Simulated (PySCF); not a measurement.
# O4Si4: levels of theory

The task, for O4Si4: compare levels of theory; the runs are relaxation and vibrations and intensities.

Program: PySCF 2.14.0. Level of theory: relaxation, pbe, def2-tzvp, and further levels as typed in the inputs. These are calculated values, not measurements.

## Step 1: Starting point

Bond lengths: Si1–O2 1.680 Å, O2–Si3 1.680 Å, Si3–O4 1.680 Å, O4–Si5 1.680 Å, Si1–O6 1.718 Å, Si5–O6 1.680 Å, O6–Si7 1.718 Å, Si1–O8 1.718 Å, Si7–O8 1.718 Å. Angles: Si1–O2–Si3 119.7°, O2–Si1–O6 109.4°, O2–Si1–O8 158.1°, O6–Si1–O8 90.0°, O2–Si3–O4 116.5°, Si3–O4–Si5 127.9°, O4–Si5–O6 106.9°, Si1–O6–Si5 126.0°, Si1–O6–Si7 90.0°, Si5–O6–Si7 116.8°, O6–Si7–O8 90.0°, Si1–O8–Si7 90.0°.

Structure file:

```xyz
8

Si    1.1747   -1.8442    1.0308
O     0.3693   -2.8421   -0.0545
Si   -0.4908   -2.1640   -1.3283
O    -0.7723   -0.5098   -1.2455
Si   -0.3815    0.5417    0.0051
O     0.2873   -0.3871    1.2349
Si    1.6101    0.2986    2.0907
O     2.4974   -1.1585    1.8866
```

## Step 2: Relaxation: O4Si4, charge +1

The input, run.py:

```python
from pyscf import gto, dft
from pyscf.geomopt.geometric_solver import optimize
mol = gto.M(atom="mol.xyz", basis="def2-tzvp", charge=1, spin=1, verbose=4)
mf = dft.UKS(mol, xc="pbe").density_fit().run(conv_tol=1e-9)
for i in range(6):  # look for a lower solution of the same spin
    mo, _, ok, _ = mf.stability(return_status=True)
    if ok: break
    mf.kernel(mf.make_rdm1(mo, mf.mo_occ))
print(f"converged SCF energy = {mf.e_tot:.10f}, stable: {ok}")
mf = mf.newton()  # steadier than the usual iterations for open shells
m = optimize(mf, maxsteps=60)
print("optimised structure (A):")
for k in range(m.natm): print(m.atom_symbol(k), *(f"{x:.8f}" for x in m.atom_coords(unit="A")[k]))
```

Command:

```
$ python run.py
```

The program printed:

```text
(1997)
    J. P. Perdew, K. Burke, and M. Ernzerhof.,  Phys. Rev. Lett. 77, 3865 (1996)
    J. P. Perdew, K. Burke, and M. Ernzerhof.,  Phys. Rev. Lett. 78, 1396 (1997)
radial grids:
    Treutler-Ahlrichs [JCP 102, 346 (1995); DOI:10.1063/1.469408] (M4) radial grids

becke partition: Becke, JCP 88, 2547 (1988); DOI:10.1063/1.454033
pruning grids: <function nwchem_prune at 0x798a92f85b20>
grids dens level: 3
symmetrized grids: False
atomic radii adjust function: <function treutler_atomic_radii_adjust at 0x798a92f86840>
small_rho_cutoff = 0
******** <class 'pyscf.df.df_jk.DFUKS'> Newton solver flags ********
SCF tol = 1e-09
conv_tol_grad = None
max. SCF cycles = 50
direct_scf = False
max_cycle_inner = 12
max_stepsize = 0.05
ah_start_tol = 1e+09
ah_level_shift = 0
ah_conv_tol = 1e-12
ah_lindep = 1e-14
ah_start_cycle = 1
ah_max_cycle = 40
ah_grad_trust_region = 2.5
kf_interval = 4
kf_trust_region = 5
canonicalization = True
Set conv_tol_grad to 3.16228e-05
tot grids = 133048
[... the frontier-level lines of each cycle are left out ...]
Initial guess E= -1458.09934477535  |g|= 0.210725
macro= 0  E= -1458.12169590679  delta_E= -0.0223511  |g|= 6.07234e-05  5 KF 20 JK
macro= 1  E= -1458.12169590755  delta_E= -7.58519e-10  |g|= 1.64569e-05  1 KF 4 JK
Canonicalize SCF orbitals
macro X = 2  E=-1458.12169590755  |g|= 1.64569e-05  total 7 KF 27 JK
converged SCF energy = -1458.12169590755  <S^2> = 0.7526005  2S+1 = 2.0025988

******** <class 'pyscf.grad.rhf.Gradients_Scanner'> for <class 'pyscf.scf.hf.SecondOrderDFUKS_Scanner'> ********
unit = Eh/Bohr
grid_response = False
--------------- SecondOrderDFUKS_Scanner gradients ---------------
         x                y                z
0 Si    -0.0045168084    -0.0169551262    -0.0152217908
1 O     0.0015823913     0.0150380306     0.0214091370
2 Si     0.0031817363    -0.0022121553    -0.0029678334
3 O     0.0031200948    -0.0035575355     0.0014267438
4 Si    -0.0023097502     0.0075315576     0.0038108733
5 O    -0.0081260641    -0.0040270233    -0.0043923704
6 Si     0.0061943570     0.0142763017    -0.0035536947
7 O     0.0010004105    -0.0101934384    -0.0004679415
----------------------------------------------
cycle 6: E = -1458.12169591  dE = -0.00209241  norm(grad) = 0.0425781

Geometry optimization cycle 7
Cartesian coordinates (Angstrom)
 Atom        New coordinates             dX        dY        dZ
  Si   0.817310  -1.953657   1.393220    0.074264  0.018583 -0.055143
   O   0.536353  -2.613048  -0.071286   -0.028904 -0.044528 -0.053041
  Si  -0.138409  -2.136986  -1.571353   -0.129053 -0.055498 -0.014363
   O  -0.783128  -0.630508  -1.097514   -0.028863 -0.007336 -0.035415
  Si  -0.826445   0.563211   0.046498    0.081494  0.001720 -0.039505
   O   0.309209  -0.214395   1.273478    0.032738  0.008303  0.006649
  Si   2.049634   0.298103   1.788698   -0.040733  0.039012  0.149837
   O   2.335517  -1.364929   1.833256    0.035903  0.047426  0.041433
New geometry
   1 Si     0.817310370620  -1.953657454513   1.393220154473 AA    1.544492759239  -3.691877530245   2.632804523178 Bohr
   2 O      0.536352630506  -2.613048144133  -0.071286383583 AA    1.013559577847  -4.937945342715  -0.134711741383 Bohr
   3 Si    -0.138408701227  -2.136985625507  -1.571352648505 AA   -0.261554538577  -4.038317564340  -2.969426150784 Bohr
   4 O     -0.783127772751  -0.630507698170  -1.097513929930 AA   -1.479897011040  -1.191486868971  -2.074000745462 Bohr
   5 Si    -0.826444621546   0.563211057476   0.046497958601 AA   -1.561753991842   1.064314648956   0.087868407107 Bohr
   6 O      0.309209106531  -0.214395196633   1.273478273498 AA    0.584320526565  -0.405148204058   2.406525162496 Bohr
   7 Si     2.049634050266   0.298102546275   1.788697941805 AA    3.873247010587   0.563332169496   3.380149229585 Bohr
   8 O      2.335516714291  -1.364929208879   1.833255567911 AA    4.413486949355  -2.579342384200   3.464350939686 Bohr

******** <class 'pyscf.scf.hf.SecondOrderDFUKS_Scanner'> ********
method = SecondOrderDFUKS_Scanner
initial guess = minao
damping factor = 0
level_shift factor = 0
DIIS = <class 'pyscf.scf.diis.CDIIS'>
diis_start_cycle = 1
diis_space = 8
diis_damp = 0
SCF conv_tol = 1e-09
SCF conv_tol_grad = None
SCF max_cycles = 50
direct_scf = False
number electrons alpha = 44  beta = 43
XC library pyscf.dft.libxc version 7.0.0
    S. Lehtola, C. Steigemann, M. J.T. Oliveira, and M. A.L. Marques.,  SoftwareX 7, 1–5 (2018)
XC functionals = pbe
    J. P. Perdew, K. Burke, and M. Ernzerhof.,  Phys. Rev. Lett. 77, 3865 (1996)
    J. P. Perdew, K. Burke, and M. Ernzerhof.,  Phys. Rev. Lett. 78, 1396 (1997)
    J. P. Perdew, K. Burke, and M. Ernzerhof.,  Phys. Rev. Lett. 77, 3865 (1996)
    J. P. Perdew, K. Burke, and M. Ernzerhof.,  Phys. Rev. Lett. 78, 1396 (1997)
radial grids:
    Treutler-Ahlrichs [JCP 102, 346 (1995); DOI:10.1063/1.469408] (M4) radial grids

becke partition: Becke, JCP 88, 2547 (1988); DOI:10.1063/1.454033
pruning grids: <function nwchem_prune at 0x798a92f85b20>
grids dens level: 3
symmetrized grids: False
atomic radii adjust function: <function treutler_atomic_radii_adjust at 0x798a92f86840>
small_rho_cutoff = 0
******** <class 'pyscf.df.df_jk.DFUKS'> Newton solver flags ********
SCF tol = 1e-09
conv_tol_grad = None
max. SCF cycles = 50
direct_scf = False
max_cycle_inner = 12
max_stepsize = 0.05
ah_start_tol = 1e+09
ah_level_shift = 0
ah_conv_tol = 1e-12
ah_lindep = 1e-14
ah_start_cycle = 1
ah_max_cycle = 40
ah_grad_trust_region = 2.5
kf_interval = 4
kf_trust_region = 5
canonicalization = True
Set conv_tol_grad to 3.16228e-05
tot grids = 133048
Initial guess E= -1458.12347153409  |g|= 0.0400021
macro= 0  E= -1458.12433732798  delta_E= -0.000865794  |g|= 1.57961e-05  4 KF 15 JK
macro= 1  E= -1458.12433732798  delta_E= -1.81899e-12  |g|= 1.0324e-05  1 KF 2 JK
Canonicalize SCF orbitals
macro X = 2  E=-1458.12433732798  |g|= 1.0324e-05  total 6 KF 20 JK
converged SCF energy = -1458.12433732798  <S^2> = 0.75268732  2S+1 = 2.0026855

******** <class 'pyscf.grad.rhf.Gradients_Scanner'> for <class 'pyscf.scf.hf.SecondOrderDFUKS_Scanner'> ********
unit = Eh/Bohr
grid_response = False
--------------- SecondOrderDFUKS_Scanner gradients ---------------
         x                y                z
0 Si     0.0051417069    -0.0006787070    -0.0035401150
1 O    -0.0060015057    -0.0003612016    -0.0005995984
2 Si     0.0011900661     0.0011203953     0.0000098903
3 O     0.0006079839    -0.0039925315    -0.0042857629
4 Si     0.0028064237     0.0005325567     0.0044902304
5 O    -0.0057986512     0.0015259737     0.0022232540
6 Si     0.0008393720     0.0074354427    -0.0026024470
7 O     0.0012290591    -0.0056685410     0.0042362241
----------------------------------------------
cycle 7: E = -1458.12433733  dE = -0.00264142  norm(grad) = 0.0172295

Geometry optimization cycle 8
Cartesian coordinates (Angstrom)
 Atom        New coordinates             dX        dY        dZ
  Si   0.802401  -1.951760   1.402774   -0.014909  0.001898  0.009554
   O   0.555743  -2.606593  -0.071555    0.019390  0.006455 -0.000268
  Si  -0.135280  -2.132814  -1.564744    0.003129  0.004172  0.006608
   O  -0.792371  -0.629857  -1.090507   -0.009243  0.000650  0.007007
  Si  -0.830864   0.567865   0.041073   -0.004420  0.004654 -0.005425
   O   0.314309  -0.208373   1.266811    0.005100  0.006022 -0.006667
  Si   2.057275   0.285353   1.784337    0.007641 -0.012750 -0.004361
   O   2.325823  -1.370113   1.830570   -0.009694 -0.005184 -0.002686
New geometry
   1 Si     0.802401137873  -1.951759915530   1.402774392057 AA    1.516318392620  -3.688291701256   2.650859415541 Bohr
   2 O      0.555742882538  -2.606592962073  -0.071554838905 AA    1.050201843673  -4.925746816536  -0.135219048418 Bohr
   3 Si    -0.135279990855  -2.132814040565  -1.564744296339 AA   -0.255642132849  -4.030434411294  -2.956938175056 Bohr
   4 O     -0.792370608313  -0.629857312699  -1.090507301989 AA   -1.497363438867  -1.190257818555  -2.060760137598 Bohr
[... 813 lines left out ...]
3 O    -0.0000909546     0.0000850645    -0.0000417261
4 Si     0.0000000431     0.0000138876    -0.0000674287
5 O     0.0000842584    -0.0005829972     0.0000604650
6 Si     0.0000472184    -0.0000453539    -0.0000282065
7 O    -0.0001035479     0.0001226680     0.0000378140
----------------------------------------------
cycle 16: E = -1458.12644806  dE = -3.3238e-06  norm(grad) = 0.000753691

Geometry optimization cycle 17
Cartesian coordinates (Angstrom)
 Atom        New coordinates             dX        dY        dZ
  Si   0.763817  -1.878246   1.330355    0.000013  0.003159 -0.001045
   O   0.658746  -2.535394  -0.160017   -0.002569  0.003341 -0.000719
  Si  -0.274696  -2.150927  -1.543406   -0.002830  0.005179 -0.000197
   O  -0.942668  -0.661761  -1.006708   -0.002278  0.004168  0.003437
  Si  -0.781897   0.657180  -0.040096   -0.000196  0.004157  0.002946
   O   0.411951  -0.121595   1.161451    0.002599  0.005540 -0.000143
  Si   2.091828   0.258668   1.906779    0.004300  0.001096 -0.001996
   O   2.273709  -1.405737   1.906419    0.001247  0.001192 -0.003059
New geometry
   1 Si     0.763816595881  -1.878246497463   1.330354716696 AA    1.443404175613  -3.549371474630   2.514006063079 Bohr
   2 O      0.658745565442  -2.535393787249  -0.160017025618 AA    1.244848704457  -4.791199875825  -0.302388353685 Bohr
   3 Si    -0.274695537835  -2.150927293490  -1.543405971939 AA   -0.519099334148  -4.064663498548  -2.916614585983 Bohr
   4 O     -0.942667504128  -0.661761076448  -1.006707666031 AA   -1.781383409330  -1.250547194383  -1.902401776300 Bohr
   5 Si    -0.781896538754   0.657179604854  -0.040095786559 AA   -1.477570315991   1.241889467824  -0.075770055345 Bohr
   6 O      0.411951105684  -0.121594809308   1.161450657781 AA    0.778474766455  -0.229780887760   2.194823650402 Bohr
   7 Si     2.091827995459   0.258667519661   1.906778819119 AA    3.952982011116   0.488810769480   3.603289748256 Bohr
   8 O      2.273709042875  -1.405737324586   1.906418924155 AA    4.296687377981  -2.656458546546   3.602609645342 Bohr

******** <class 'pyscf.scf.hf.SecondOrderDFUKS_Scanner'> ********
method = SecondOrderDFUKS_Scanner
initial guess = minao
damping factor = 0
level_shift factor = 0
DIIS = <class 'pyscf.scf.diis.CDIIS'>
diis_start_cycle = 1
diis_space = 8
diis_damp = 0
SCF conv_tol = 1e-09
SCF conv_tol_grad = None
SCF max_cycles = 50
direct_scf = False
number electrons alpha = 44  beta = 43
XC library pyscf.dft.libxc version 7.0.0
    S. Lehtola, C. Steigemann, M. J.T. Oliveira, and M. A.L. Marques.,  SoftwareX 7, 1–5 (2018)
XC functionals = pbe
    J. P. Perdew, K. Burke, and M. Ernzerhof.,  Phys. Rev. Lett. 77, 3865 (1996)
    J. P. Perdew, K. Burke, and M. Ernzerhof.,  Phys. Rev. Lett. 78, 1396 (1997)
    J. P. Perdew, K. Burke, and M. Ernzerhof.,  Phys. Rev. Lett. 77, 3865 (1996)
    J. P. Perdew, K. Burke, and M. Ernzerhof.,  Phys. Rev. Lett. 78, 1396 (1997)
radial grids:
    Treutler-Ahlrichs [JCP 102, 346 (1995); DOI:10.1063/1.469408] (M4) radial grids

becke partition: Becke, JCP 88, 2547 (1988); DOI:10.1063/1.454033
pruning grids: <function nwchem_prune at 0x798a92f85b20>
grids dens level: 3
symmetrized grids: False
atomic radii adjust function: <function treutler_atomic_radii_adjust at 0x798a92f86840>
small_rho_cutoff = 0
******** <class 'pyscf.df.df_jk.DFUKS'> Newton solver flags ********
SCF tol = 1e-09
conv_tol_grad = None
max. SCF cycles = 50
direct_scf = False
max_cycle_inner = 12
max_stepsize = 0.05
ah_start_tol = 1e+09
ah_level_shift = 0
ah_conv_tol = 1e-12
ah_lindep = 1e-14
ah_start_cycle = 1
ah_max_cycle = 40
ah_grad_trust_region = 2.5
kf_interval = 4
kf_trust_region = 5
canonicalization = True
Set conv_tol_grad to 3.16228e-05
tot grids = 133048
Initial guess E= -1458.12644889308  |g|= 0.000775636
macro= 0  E= -1458.12644923347  delta_E= -3.40392e-07  |g|= 8.94732e-05  2 KF 7 JK
macro= 1  E= -1458.12644923347  delta_E= -2.27374e-12  |g|= 1.21821e-05  1 KF 2 JK
Canonicalize SCF orbitals
macro X = 2  E=-1458.12644923347  |g|= 1.21821e-05  total 4 KF 12 JK
converged SCF energy = -1458.12644923347  <S^2> = 0.75271701  2S+1 = 2.0027152

******** <class 'pyscf.grad.rhf.Gradients_Scanner'> for <class 'pyscf.scf.hf.SecondOrderDFUKS_Scanner'> ********
unit = Eh/Bohr
grid_response = False
--------------- SecondOrderDFUKS_Scanner gradients ---------------
         x                y                z
0 Si    -0.0000130976     0.0000239646    -0.0000232719
1 O     0.0000322165    -0.0000024643    -0.0000225092
2 Si     0.0001118608    -0.0001019386     0.0000171370
3 O    -0.0000973421     0.0001998897     0.0000895099
4 Si     0.0000330057    -0.0001671156    -0.0000884695
5 O    -0.0000295582    -0.0001083654     0.0000090152
6 Si     0.0000928648    -0.0003037402    -0.0000008791
7 O    -0.0001380802     0.0003308649     0.0000207504
----------------------------------------------
cycle 17: E = -1458.12644923  dE = -1.17462e-06  norm(grad) = 0.000602389

Geometry optimization cycle 18
Cartesian coordinates (Angstrom)
 Atom        New coordinates             dX        dY        dZ
  Si   0.764736  -1.874615   1.329157    0.000919  0.003632 -0.001197
   O   0.655348  -2.531298  -0.160943   -0.003398  0.004096 -0.000926
  Si  -0.279119  -2.144670  -1.543233   -0.004424  0.006257  0.000173
   O  -0.944656  -0.655805  -1.003340   -0.001989  0.005956  0.003368
  Si  -0.781539   0.662830  -0.036537    0.000357  0.005650  0.003559
   O   0.414802  -0.115903   1.161741    0.002851  0.005692  0.000291
  Si   2.096188   0.260689   1.904911    0.004360  0.002021 -0.001867
   O   2.276212  -1.404113   1.902417    0.002503  0.001624 -0.004002
New geometry
   1 Si     0.764735621842  -1.874614907193   1.329157250413 AA    1.445140882980  -3.542508763622   2.511743179760 Bohr
   2 O      0.655348002597  -2.531298145045  -0.160942599668 AA    1.238428241189  -4.783460233755  -0.304137435148 Bohr
   3 Si    -0.279119397738  -2.144670009826  -1.543233349214 AA   -0.527459217778  -4.052838946139  -2.916288376310 Bohr
   4 O     -0.944656422190  -0.655805433165  -1.003339862401 AA   -1.785141919751  -1.239292659684  -1.896037549796 Bohr
   5 Si    -0.781539198182   0.662830082094  -0.036536959251 AA   -1.476895040177   1.252567322280  -0.069044846409 Bohr
   6 O      0.414802054278  -0.115903143003   1.161741377909 AA    0.783862278492  -0.219025197253   2.195373031823 Bohr
   7 Si     2.096187816345   0.260688657940   1.904911387338 AA    3.961220878543   0.492630167288   3.599760813633 Bohr
   8 O      2.276212440971  -1.404113132142   1.902416941945 AA    4.301418114763  -2.653389267654   3.595046995008 Bohr

******** <class 'pyscf.scf.hf.SecondOrderDFUKS_Scanner'> ********
method = SecondOrderDFUKS_Scanner
initial guess = minao
damping factor = 0
level_shift factor = 0
DIIS = <class 'pyscf.scf.diis.CDIIS'>
diis_start_cycle = 1
diis_space = 8
diis_damp = 0
SCF conv_tol = 1e-09
SCF conv_tol_grad = None
SCF max_cycles = 50
direct_scf = False
number electrons alpha = 44  beta = 43
XC library pyscf.dft.libxc version 7.0.0
    S. Lehtola, C. Steigemann, M. J.T. Oliveira, and M. A.L. Marques.,  SoftwareX 7, 1–5 (2018)
XC functionals = pbe
    J. P. Perdew, K. Burke, and M. Ernzerhof.,  Phys. Rev. Lett. 77, 3865 (1996)
    J. P. Perdew, K. Burke, and M. Ernzerhof.,  Phys. Rev. Lett. 78, 1396 (1997)
    J. P. Perdew, K. Burke, and M. Ernzerhof.,  Phys. Rev. Lett. 77, 3865 (1996)
    J. P. Perdew, K. Burke, and M. Ernzerhof.,  Phys. Rev. Lett. 78, 1396 (1997)
radial grids:
    Treutler-Ahlrichs [JCP 102, 346 (1995); DOI:10.1063/1.469408] (M4) radial grids

becke partition: Becke, JCP 88, 2547 (1988); DOI:10.1063/1.454033
pruning grids: <function nwchem_prune at 0x798a92f85b20>
grids dens level: 3
symmetrized grids: False
atomic radii adjust function: <function treutler_atomic_radii_adjust at 0x798a92f86840>
small_rho_cutoff = 0
******** <class 'pyscf.df.df_jk.DFUKS'> Newton solver flags ********
SCF tol = 1e-09
conv_tol_grad = None
max. SCF cycles = 50
direct_scf = False
max_cycle_inner = 12
max_stepsize = 0.05
ah_start_tol = 1e+09
ah_level_shift = 0
ah_conv_tol = 1e-12
ah_lindep = 1e-14
ah_start_cycle = 1
ah_max_cycle = 40
ah_grad_trust_region = 2.5
kf_interval = 4
kf_trust_region = 5
canonicalization = True
Set conv_tol_grad to 3.16228e-05
tot grids = 133048
Initial guess E= -1458.12644917288  |g|= 0.00063853
macro= 0  E= -1458.12644938805  delta_E= -2.15175e-07  |g|= 8.3447e-05  2 KF 7 JK
macro= 1  E= -1458.12644938805  delta_E= 9.09495e-13  |g|= 1.26204e-05  1 KF 2 JK
Canonicalize SCF orbitals
macro X = 2  E=-1458.12644938805  |g|= 1.26204e-05  total 4 KF 12 JK
converged SCF energy = -1458.12644938805  <S^2> = 0.75271677  2S+1 = 2.0027149

******** <class 'pyscf.grad.rhf.Gradients_Scanner'> for <class 'pyscf.scf.hf.SecondOrderDFUKS_Scanner'> ********
unit = Eh/Bohr
grid_response = False
--------------- SecondOrderDFUKS_Scanner gradients ---------------
         x                y                z
0 Si     0.0000559994    -0.0002059979    -0.0000354715
1 O    -0.0000195601     0.0000201937     0.0000277332
2 Si     0.0001004794    -0.0001174071    -0.0000727572
3 O    -0.0000650774     0.0001479635     0.0001235437
4 Si     0.0000480964    -0.0002041784    -0.0000593053
5 O    -0.0001393604     0.0002565151    -0.0000431913
6 Si     0.0000965913    -0.0002904768     0.0000318530
7 O    -0.0000837184     0.0002656516     0.0000298805
----------------------------------------------
cycle 18: E = -1458.12644939  dE = -1.5458e-07  norm(grad) = 0.000653264
optimised structure (A):
Si 0.76473562 -1.87461491 1.32915725
O 0.65534800 -2.53129815 -0.16094260
Si -0.27911940 -2.14467001 -1.54323335
O -0.94465642 -0.65580543 -1.00333986
Si -0.78153920 0.66283008 -0.03653696
O 0.41480205 -0.11590314 1.16174138
Si 2.09618782 0.26068866 1.90491139
O 2.27621244 -1.40411313 1.90241694
```

It took 24 min on 2 threads of Intel Xeon Platinum 8375C at 2.90GHz (Ice Lake), shared host.

(Part 1 of 4 ends here.)
